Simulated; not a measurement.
# GeP2H+ (triplet): trial inputs and their diagnosis

2 inputs are run for GeP2H+ (triplet) as typed; the log has to tell whether the result can be used and what must change.

The runs use an electronic-structure code, Gaussian basis; the settings change from run to run.

27 further runs of the same task are left out: 13 that didn't finish, 14 set aside as unsound or not needed.

**1. The geometry**

The geometry is a PBE0/def2-TZVP stationary point (not a proven minimum) of the parent state, kept for this charge and spin. No spin-orbit coupling is included. 

4 atoms, charge 1, spin multiplicity 3.

Atoms are counted from 1 here; the program's logs count them from 0.

Bond lengths: Ge1–P2 2.394 Å, Ge1–H4 1.610 Å, P2–P3 1.995 Å. Angles: P2–Ge1–H4 91.0°, Ge1–P2–P3 88.7°.

**2. Attempt 1**

The input, in.yaml:

```yaml
crystal:
  periodic: [false, false, false]
  atoms:
    - {symbol: Ge, position_ang: [0.000000, -0.188786, 1.154883]}
    - {symbol: P, position_ang: [0.000000, 1.063913, -0.884682]}
    - {symbol: P, position_ang: [0.000000, -0.659193, -1.889534]}
    - {symbol: H, position_ang: [0.000000, 1.168412, 2.021166]}
basis:
  gaussian: {orbitals: 6-31G}
total_charge: 1
magnetization: {spin_polarized: false, initial_magnetization: 2}
correlation: {method: ccsd_t, frozen_orbitals: {Ge: 0}}
output: {forces: true}
```

Run with:

```bash
$ dft run in.yaml --threads 1 --pin off --events-out ev --progress --plain --max-ram 2393MiB
```

The log of the run:

```text
Functional definition: HF
  name "HF"
  cite "Fock, Z. Phys. 61, 126 (1930) doi:10.1007/BF01340294"
  parent pbe
  exchange = exact_x
  correlation = 0
Error: "frozen_orbitals" has no count for P
```

Wall time 0.06 s (1 thread of Arm Neoverse V1, shared host).

What is wrong: The run was refused. The frozen-orbital counts are incomplete or too large. To mend it, leave frozen_orbitals out, or give each element a count that its core has.

**3. Attempt 2**

The input, in.yaml:

```yaml
crystal:
  periodic: [false, false, false]
  atoms:
    - {symbol: Ge, position_ang: [0.000000, -0.188786, 1.154883]}
    - {symbol: P, position_ang: [0.000000, 1.063913, -0.884682]}
    - {symbol: P, position_ang: [0.000000, -0.659193, -1.889534]}
    - {symbol: H, position_ang: [0.000000, 1.168412, 2.021166]}
basis:
  gaussian: {orbitals: cc-pVDZ}
total_charge: 1
magnetization: {spin_polarized: false, initial_magnetization: 2}
correlation: {method: fic_mrcisd_q, electrons: outside_noble_gas, active_space: {window: {electrons: 5, orbitals: 4}}}
accuracy: high
```

The command is unchanged.

The log of the run:

```text
Functional definition: HF
  name "HF"
  cite "Fock, Z. Phys. 61, 126 (1930) doi:10.1007/BF01340294"
  parent pbe
  exchange = exact_x
  correlation = 0
1440 factors; integrals over basis functions are off by at most 4.4e-9 eV
mean field evaluation 1: about -75020.9465 eV, gradient 1.6e1 eV
mean field evaluation 2: about -75020.9642 eV, gradient 1.6e1 eV
mean field evaluation 4: about -75022.7082 eV, gradient 2.5e0 eV
mean field evaluation 8: about -75022.8878 eV, gradient 1.9e-1 eV
mean field evaluation 16: about -75022.8896 eV, gradient 1.7e-8 eV
mean field evaluation 32: about -75020.1140 eV, gradient 5.4e0 eV
mean field evaluation 64: about -75022.5029 eV, gradient 1.6e-2 eV
mean field evaluation 96: about -75019.8497 eV, gradient 5.6e0 eV
mean field evaluation 128: about -75022.0698 eV, gradient 2.1e0 eV
mean field -75022.88964077 eV, -2757.0403419574 hartree, gradient 1.8e-8 eV, S^2 2.000000; 12 other end points of the search recorded, 0 dependent functions left out
reference -75022.88964077 eV, -2757.0403419574 hartree; 32, 30 occupied and 36, 38 virtual orbitals, 1440 factors
Error: 5 electrons in 4 orbitals form no window around the highest filled level of the reference
```

It took 17 s on 1 thread of Arm Neoverse V1, shared host.

Diagnosis: The run stopped with an error. The active window can't be built from these electrons and orbitals. Cure: choose counts that fit the spin, the electrons and the basis.

**4. Summary**

```
attempt                  level                ended                                                               cause    time
      1  CCSD(T) on ROHF/6-31G              refused               the frozen-orbital counts are incomplete or too large  0.06 s
      2  MRCISD+Q(5,4)/cc-pVDZ  stopped by an error  the active window can't be built from these electrons and orbitals    17 s
```

1 refused, 1 stopped by an error.
